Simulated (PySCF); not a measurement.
# How the numerical set-up moves the result for LiSn⁺

The method stays; parts of the set-up, such as the basis or the Hamiltonian, are changed.

Method: each script names its method and basis; program: PySCF 2.14.0.

4 further runs of the same task are left out: 1 for a known fault of the program, 3 that didn't finish.

## Step 1: The starting structure

LiSn⁺: 2 atoms, charge 1, spin multiplicity 1.

Bond lengths: Li1–Sn2 2.598 Å.

## Step 2: The base run

input.py

```python
from pyscf import gto, dft

mol = gto.M(
    atom='Li 0 0 0; Sn 0 0 2.598',
    basis='lanl2dz',
    ecp={'Sn': 'lanl2dz'},
    charge=1,
    spin=0,
    symmetry=True,
    verbose=4,
)
mf = dft.UKS(mol, xc='olyp')
mf.kernel()
mf.mulliken_pop()
mf.dip_moment()
print('orbital energies (hartree):', [e[max(0, n-3):n+3].round(4) for e, n in zip(mf.mo_energy, mol.nelec)])
```

Run with:

```bash
$ OMP_NUM_THREADS=1 python input.py
```

The log of this run is left out.

In short: E(SCF) = -10.613851 Eh, 8 cycles.

The bond length is a typed value, not an optimised one. The dipole of an ion depends on the origin.

## Step 3: Cartesian functions on

Run 1 changes Cartesian functions: off → on.

Edit input.py of step 2 so:

```diff
@@ -9,2 +9,3 @@
     symmetry=True,
+    cart=True,
     verbose=4,
```

Run with:

```bash
$ OMP_NUM_THREADS=1 python input.py
```

The log of the run:

```text
[lines on the frontier levels of each cycle are left out]
WARN: This version does not support symmetry Coov for cartesian GTO basis. Its subgroup C2v is used

PySCF version 2.14.0

[INPUT] verbose = 4
[INPUT] num. atoms = 2
[INPUT] num. electrons = 6
[INPUT] charge = 1
[INPUT] spin (= nelec alpha-beta = 2S) = 0
[INPUT] symmetry True subgroup None
[INPUT] Mole.unit = angstrom
[INPUT] Cartesian GTO integrals (6d 10f)
[INPUT] Symbol           X                Y                Z      unit          X                Y                Z       unit  Magmom
[INPUT]  1 Li     0.000000000000   0.000000000000   0.000000000000 AA    0.000000000000   0.000000000000   0.000000000000 Bohr   0.0
[INPUT]  2 Sn     0.000000000000   0.000000000000   2.598000000000 AA    0.000000000000   0.000000000000   4.909508471620 Bohr   0.0

nuclear repulsion = 2.44423654004619
point group symmetry = Coov, use subgroup C2v
symmetry origin: [0.         0.         4.63161177]
symmetry axis x: [1. 0. 0.]
symmetry axis y: [0. 1. 0.]
symmetry axis z: [0. 0. 1.]
num. orbitals of irrep A1 = 9
num. orbitals of irrep B1 = 4
num. orbitals of irrep B2 = 4
number of shells = 9
number of NR pGTOs = 34
number of NR cGTOs = 17
basis = lanl2dz
ecp = {'Sn': 'lanl2dz'}

******** <class 'pyscf.dft.uks_symm.SymAdaptedUKS'> ********
method = SymAdaptedUKS
initial guess = minao
damping factor = 0
level_shift factor = 0
DIIS = <class 'pyscf.scf.diis.CDIIS'>
diis_start_cycle = 1
diis_space = 8
diis_damp = 0
SCF conv_tol = 1e-09
SCF conv_tol_grad = None
SCF max_cycles = 50
direct_scf = True
direct_scf_tol = 1e-13
number electrons alpha = 3  beta = 3
XC library pyscf.dft.libxc version 7.0.0
    S. Lehtola, C. Steigemann, M. J.T. Oliveira, and M. A.L. Marques.,  SoftwareX 7, 1–5 (2018)
XC functionals = olyp
    N. C. Handy and A. J. Cohen.,  Mol. Phys. 99, 403 (2001)
    C. Lee, W. Yang, and R. G. Parr.,  Phys. Rev. B 37, 785 (1988)
    B. Miehlich, A. Savin, H. Stoll, and H. Preuss.,  Chem. Phys. Lett. 157, 200 (1989)
radial grids:
    Treutler-Ahlrichs [JCP 102, 346 (1995); DOI:10.1063/1.469408] (M4) radial grids

becke partition: Becke, JCP 88, 2547 (1988); DOI:10.1063/1.454033
pruning grids: <function nwchem_prune>
grids dens level: 3
symmetrized grids: True
atomic radii adjust function: <function treutler_atomic_radii_adjust>
small_rho_cutoff = 0
Freeze 0 electrons in irreps []
    6 free electrons in irreps A1 B1 B2
Set gradient conv threshold to 3.16228e-05
tot grids = 35680
init E= -3.94225693123744
cycle= 1 E= -10.3555971104089  delta_E= -6.41  |g|= 0.288  |ddm|= 1.79
cycle= 2 E= -10.5650752186602  delta_E= -0.209  |g|= 0.143  |ddm|= 1.26
cycle= 3 E= -10.6135165171861  delta_E= -0.0484  |g|= 0.014  |ddm|= 0.64
cycle= 4 E= -10.6138267748292  delta_E= -0.00031  |g|= 0.00322  |ddm|= 0.0562
cycle= 5 E= -10.6138505115118  delta_E= -2.37e-05  |g|= 0.000232  |ddm|= 0.0204
cycle= 6 E= -10.6138506286005  delta_E= -1.17e-07  |g|= 2.8e-05  |ddm|= 0.00182
cycle= 7 E= -10.6138506306928  delta_E= -2.09e-09  |g|= 8.72e-07  |ddm|= 0.000166
cycle= 8 E= -10.6138506306953  delta_E= -2.48e-12  |g|= 5.12e-08  |ddm|= 4.58e-06
Extra cycle  E= -10.6138506306953  delta_E= -1.78e-15  |g|= 3.24e-08  |ddm|= 3.92e-07
converged SCF energy = -10.6138506306953  <S^2> = 1.7763568e-15  2S+1 = 1
 ** Mulliken pop       alpha | beta **
pop of  0 Li 1s        0.99855 | 0.99855
pop of  0 Li 2s        0.20202 | 0.20202
pop of  0 Li 3s       -0.01604 | -0.01604
pop of  0 Li 2px       0.00000 | 0.00000
pop of  0 Li 2py       0.00000 | 0.00000
pop of  0 Li 2pz       0.09603 | 0.09603
pop of  0 Li 3px       0.00000 | 0.00000
pop of  0 Li 3py       0.00000 | 0.00000
pop of  0 Li 3pz      -0.01423 | -0.01423
pop of  1 Sn 5s        0.25094 | 0.25094
pop of  1 Sn 6s        0.78119 | 0.78119
pop of  1 Sn 5px       0.00000 | 0.00000
pop of  1 Sn 5py       0.00000 | 0.00000
pop of  1 Sn 5pz       0.47845 | 0.47845
pop of  1 Sn 6px       0.00000 | 0.00000
pop of  1 Sn 6py       0.00000 | 0.00000
pop of  1 Sn 6pz       0.22308 | 0.22308
In total             3.00000 | 3.00000
 ** Mulliken atomic charges   ( Nelec_alpha | Nelec_beta ) **
charge of  0Li =      0.46732  (     1.26634      1.26634 )
charge of  1Sn =      0.53268  (     1.73366      1.73366 )

WARN: System has nonzero charge 1; the dipole moment is origin-dependent.
Location of origin: [0. 0. 0.]

Dipole moment(X, Y, Z, Debye):  0.00000,  0.00000,  4.36137
orbital energies (hartree): [array([-2.0963, -0.5753, -0.3347, -0.323 , -0.323 , -0.2198]), array([-2.0963, -0.5753, -0.3347, -0.323 , -0.323 , -0.2198])]
```

It took 1 s on 1 thread of Intel Xeon Platinum 8488C, shared host.

Result: E(SCF) = -10.613851 Eh (no change), 8 cycles.

## Step 4: Integration grid 5

Run 2 changes integration grid: default → 5.

Edit input.py of step 2 so:

```diff
@@ -12,2 +12,3 @@
 mf = dft.UKS(mol, xc='olyp')
+mf.grids.level = 5
 mf.kernel()
```

Run with:

```bash
$ OMP_NUM_THREADS=1 python input.py
```

The log of the run:

```text
[lines on the frontier levels of each cycle are left out]
PySCF version 2.14.0

[INPUT] verbose = 4
[INPUT] num. atoms = 2
[INPUT] num. electrons = 6
[INPUT] charge = 1
[INPUT] spin (= nelec alpha-beta = 2S) = 0
[INPUT] symmetry True subgroup None
[INPUT] Mole.unit = angstrom
[INPUT] Symbol           X                Y                Z      unit          X                Y                Z       unit  Magmom
[INPUT]  1 Li     0.000000000000   0.000000000000   0.000000000000 AA    0.000000000000   0.000000000000   0.000000000000 Bohr   0.0
[INPUT]  2 Sn     0.000000000000   0.000000000000   2.598000000000 AA    0.000000000000   0.000000000000   4.909508471620 Bohr   0.0

nuclear repulsion = 2.44423654004619
point group symmetry = Coov
symmetry origin: [0.         0.         4.63161177]
symmetry axis x: [1. 0. 0.]
symmetry axis y: [0. 1. 0.]
symmetry axis z: [0. 0. 1.]
num. orbitals of irrep A1 = 9
num. orbitals of irrep E1x = 4
num. orbitals of irrep E1y = 4
number of shells = 9
number of NR pGTOs = 34
number of NR cGTOs = 17
basis = lanl2dz
ecp = {'Sn': 'lanl2dz'}

******** <class 'pyscf.dft.uks_symm.SymAdaptedUKS'> ********
method = SymAdaptedUKS
initial guess = minao
damping factor = 0
level_shift factor = 0
DIIS = <class 'pyscf.scf.diis.CDIIS'>
diis_start_cycle = 1
diis_space = 8
diis_damp = 0
SCF conv_tol = 1e-09
SCF conv_tol_grad = None
SCF max_cycles = 50
direct_scf = True
direct_scf_tol = 1e-13
number electrons alpha = 3  beta = 3
XC library pyscf.dft.libxc version 7.0.0
    S. Lehtola, C. Steigemann, M. J.T. Oliveira, and M. A.L. Marques.,  SoftwareX 7, 1–5 (2018)
XC functionals = olyp
    N. C. Handy and A. J. Cohen.,  Mol. Phys. 99, 403 (2001)
    C. Lee, W. Yang, and R. G. Parr.,  Phys. Rev. B 37, 785 (1988)
    B. Miehlich, A. Savin, H. Stoll, and H. Preuss.,  Chem. Phys. Lett. 157, 200 (1989)
radial grids:
    Treutler-Ahlrichs [JCP 102, 346 (1995); DOI:10.1063/1.469408] (M4) radial grids

becke partition: Becke, JCP 88, 2547 (1988); DOI:10.1063/1.454033
pruning grids: <function nwchem_prune>
grids dens level: 5
symmetrized grids: True
atomic radii adjust function: <function treutler_atomic_radii_adjust>
small_rho_cutoff = 0
Freeze 0 electrons in irreps []
    6 free electrons in irreps A1 E1x E1y
Set gradient conv threshold to 3.16228e-05
tot grids = 88576
init E= -3.94242737443009
cycle= 1 E= -10.3559457444138  delta_E= -6.41  |g|= 0.287  |ddm|= 1.79
cycle= 2 E= -10.5651371308476  delta_E= -0.209  |g|= 0.143  |ddm|= 1.26
cycle= 3 E= -10.6135166983985  delta_E= -0.0484  |g|= 0.014  |ddm|= 0.639
cycle= 4 E= -10.6138270154374  delta_E= -0.00031  |g|= 0.00323  |ddm|= 0.0563
cycle= 5 E= -10.6138507835392  delta_E= -2.38e-05  |g|= 0.000231  |ddm|= 0.0204
cycle= 6 E= -10.6138508995694  delta_E= -1.16e-07  |g|= 2.8e-05  |ddm|= 0.00182
cycle= 7 E= -10.6138509016448  delta_E= -2.08e-09  |g|= 9.09e-07  |ddm|= 0.000167
cycle= 8 E= -10.6138509016475  delta_E= -2.7e-12  |g|= 5.38e-08  |ddm|= 4.73e-06
Extra cycle  E= -10.6138509016475  delta_E=    0  |g|= 3.39e-08  |ddm|= 4.11e-07
converged SCF energy = -10.6138509016475  <S^2> = 2.6645353e-15  2S+1 = 1
 ** Mulliken pop       alpha | beta **
pop of  0 Li 1s        0.99855 | 0.99855
pop of  0 Li 2s        0.20203 | 0.20203
pop of  0 Li 3s       -0.01604 | -0.01604
pop of  0 Li 2px       0.00000 | 0.00000
pop of  0 Li 2py       0.00000 | 0.00000
pop of  0 Li 2pz       0.09603 | 0.09603
pop of  0 Li 3px       0.00000 | 0.00000
pop of  0 Li 3py       0.00000 | 0.00000
pop of  0 Li 3pz      -0.01423 | -0.01423
pop of  1 Sn 5s        0.25094 | 0.25094
pop of  1 Sn 6s        0.78118 | 0.78118
pop of  1 Sn 5px       0.00000 | 0.00000
pop of  1 Sn 5py       0.00000 | 0.00000
pop of  1 Sn 5pz       0.47845 | 0.47845
pop of  1 Sn 6px       0.00000 | 0.00000
pop of  1 Sn 6py       0.00000 | 0.00000
pop of  1 Sn 6pz       0.22308 | 0.22308
In total             3.00000 | 3.00000
 ** Mulliken atomic charges   ( Nelec_alpha | Nelec_beta ) **
charge of  0Li =      0.46732  (     1.26634      1.26634 )
charge of  1Sn =      0.53268  (     1.73366      1.73366 )

WARN: System has nonzero charge 1; the dipole moment is origin-dependent.
Location of origin: [0. 0. 0.]

Dipole moment(X, Y, Z, Debye):  0.00000,  0.00000,  4.36127
orbital energies (hartree): [array([-2.0963, -0.5753, -0.3347, -0.323 , -0.323 , -0.2197]), array([-2.0963, -0.5753, -0.3347, -0.323 , -0.323 , -0.2197])]
```

It took 1.8 s on 1 thread of Intel Xeon Platinum 8488C, shared host; peak memory 0.17 GiB.

This run: E(SCF) = -10.613851 Eh (no change), 8 cycles.

## Step 5: Integration grid (99, 590)

Run 3 changes integration grid: default → (99, 590).

Edit input.py of step 2 so:

```diff
@@ -12,2 +12,3 @@
 mf = dft.UKS(mol, xc='olyp')
+mf.grids.atom_grid = (99, 590)
 mf.kernel()
```

Run with:

```bash
$ OMP_NUM_THREADS=1 python input.py
```

The log of the run:

```text
[lines on the frontier levels of each cycle are left out]
PySCF version 2.14.0

[INPUT] verbose = 4
[INPUT] num. atoms = 2
[INPUT] num. electrons = 6
[INPUT] charge = 1
[INPUT] spin (= nelec alpha-beta = 2S) = 0
[INPUT] symmetry True subgroup None
[INPUT] Mole.unit = angstrom
[INPUT] Symbol           X                Y                Z      unit          X                Y                Z       unit  Magmom
[INPUT]  1 Li     0.000000000000   0.000000000000   0.000000000000 AA    0.000000000000   0.000000000000   0.000000000000 Bohr   0.0
[INPUT]  2 Sn     0.000000000000   0.000000000000   2.598000000000 AA    0.000000000000   0.000000000000   4.909508471620 Bohr   0.0

nuclear repulsion = 2.44423654004619
point group symmetry = Coov
symmetry origin: [0.         0.         4.63161177]
symmetry axis x: [1. 0. 0.]
symmetry axis y: [0. 1. 0.]
symmetry axis z: [0. 0. 1.]
num. orbitals of irrep A1 = 9
num. orbitals of irrep E1x = 4
num. orbitals of irrep E1y = 4
number of shells = 9
number of NR pGTOs = 34
number of NR cGTOs = 17
basis = lanl2dz
ecp = {'Sn': 'lanl2dz'}

******** <class 'pyscf.dft.uks_symm.SymAdaptedUKS'> ********
method = SymAdaptedUKS
initial guess = minao
damping factor = 0
level_shift factor = 0
DIIS = <class 'pyscf.scf.diis.CDIIS'>
diis_start_cycle = 1
diis_space = 8
diis_damp = 0
SCF conv_tol = 1e-09
SCF conv_tol_grad = None
SCF max_cycles = 50
direct_scf = True
direct_scf_tol = 1e-13
number electrons alpha = 3  beta = 3
XC library pyscf.dft.libxc version 7.0.0
    S. Lehtola, C. Steigemann, M. J.T. Oliveira, and M. A.L. Marques.,  SoftwareX 7, 1–5 (2018)
XC functionals = olyp
    N. C. Handy and A. J. Cohen.,  Mol. Phys. 99, 403 (2001)
    C. Lee, W. Yang, and R. G. Parr.,  Phys. Rev. B 37, 785 (1988)
    B. Miehlich, A. Savin, H. Stoll, and H. Preuss.,  Chem. Phys. Lett. 157, 200 (1989)
radial grids:
    Treutler-Ahlrichs [JCP 102, 346 (1995); DOI:10.1063/1.469408] (M4) radial grids

becke partition: Becke, JCP 88, 2547 (1988); DOI:10.1063/1.454033
pruning grids: <function nwchem_prune>
grids dens level: 3
symmetrized grids: True
atomic radii adjust function: <function treutler_atomic_radii_adjust>
User specified grid scheme (99, 590)
small_rho_cutoff = 0
Freeze 0 electrons in irreps []
    6 free electrons in irreps A1 E1x E1y
Set gradient conv threshold to 3.16228e-05
tot grids = 59104
init E= -3.94223606505231
cycle= 1 E= -10.3568694219246  delta_E= -6.41  |g|= 0.287  |ddm|= 1.79
cycle= 2 E= -10.5652465358957  delta_E= -0.208  |g|= 0.143  |ddm|= 1.25
cycle= 3 E= -10.6135162666194  delta_E= -0.0483  |g|= 0.014  |ddm|= 0.638
cycle= 4 E= -10.6138271183424  delta_E= -0.000311  |g|= 0.00322  |ddm|= 0.0561
cycle= 5 E= -10.6138508162387  delta_E= -2.37e-05  |g|= 0.000231  |ddm|= 0.0204
cycle= 6 E= -10.6138509323402  delta_E= -1.16e-07  |g|= 2.78e-05  |ddm|= 0.00182
cycle= 7 E= -10.6138509343785  delta_E= -2.04e-09  |g|= 9.1e-07  |ddm|= 0.000165
cycle= 8 E= -10.6138509343812  delta_E= -2.7e-12  |g|= 5.3e-08  |ddm|= 4.73e-06
Extra cycle  E= -10.6138509343812  delta_E= 5.33e-15  |g|= 3.33e-08  |ddm|= 4.03e-07
converged SCF energy = -10.6138509343812  <S^2> = 2.6645353e-15  2S+1 = 1
 ** Mulliken pop       alpha | beta **
pop of  0 Li 1s        0.99855 | 0.99855
pop of  0 Li 2s        0.20202 | 0.20202
pop of  0 Li 3s       -0.01604 | -0.01604
pop of  0 Li 2px       0.00000 | 0.00000
pop of  0 Li 2py       0.00000 | 0.00000
pop of  0 Li 2pz       0.09603 | 0.09603
pop of  0 Li 3px       0.00000 | 0.00000
pop of  0 Li 3py       0.00000 | 0.00000
pop of  0 Li 3pz      -0.01423 | -0.01423
pop of  1 Sn 5s        0.25094 | 0.25094
pop of  1 Sn 6s        0.78119 | 0.78119
pop of  1 Sn 5px       0.00000 | 0.00000
pop of  1 Sn 5py       0.00000 | 0.00000
pop of  1 Sn 5pz       0.47845 | 0.47845
pop of  1 Sn 6px       0.00000 | 0.00000
pop of  1 Sn 6py       0.00000 | 0.00000
pop of  1 Sn 6pz       0.22308 | 0.22308
In total             3.00000 | 3.00000
 ** Mulliken atomic charges   ( Nelec_alpha | Nelec_beta ) **
charge of  0Li =      0.46732  (     1.26634      1.26634 )
charge of  1Sn =      0.53268  (     1.73366      1.73366 )

WARN: System has nonzero charge 1; the dipole moment is origin-dependent.
Location of origin: [0. 0. 0.]

Dipole moment(X, Y, Z, Debye):  0.00000,  0.00000,  4.36132
orbital energies (hartree): [array([-2.0963, -0.5753, -0.3347, -0.323 , -0.323 , -0.2197]), array([-2.0963, -0.5753, -0.3347, -0.323 , -0.323 , -0.2197])]
```

Wall time 1.4 s (1 thread of Intel Xeon Platinum 8488C, shared host).

Result: E(SCF) = -10.613851 Eh (no change), 8 cycles.

## Step 6: Comparison

```csv
run,E(SCF) (hartree),from base (eV),cycles,gap (eV),functions
base,-10.613851,0,8,0.32,17
Cartesian functions on,-10.613851,0.0000,8,0.32,17
integration grid 5,-10.613851,0.0000,8,0.32,17
"integration grid (99, 590)",-10.613851,0.0000,8,0.32,17
```

Wall time on 1 thread of Intel Xeon Platinum 8488C, shared host, start-up included: base 1.2 s; Cartesian functions on 1 s; integration grid 5 1.8 s; integration grid (99, 590) 1.4 s.

What this shows: The SCF energy stays the same, to the digits that matter, with Cartesian functions on or integration grid 5 or integration grid (99, 590). The basis has no d shells, so the Cartesian switch can't act. With Cartesian functions on, integration grid 5, integration grid (99, 590) the path hardly changes: 8 cycles against 8.
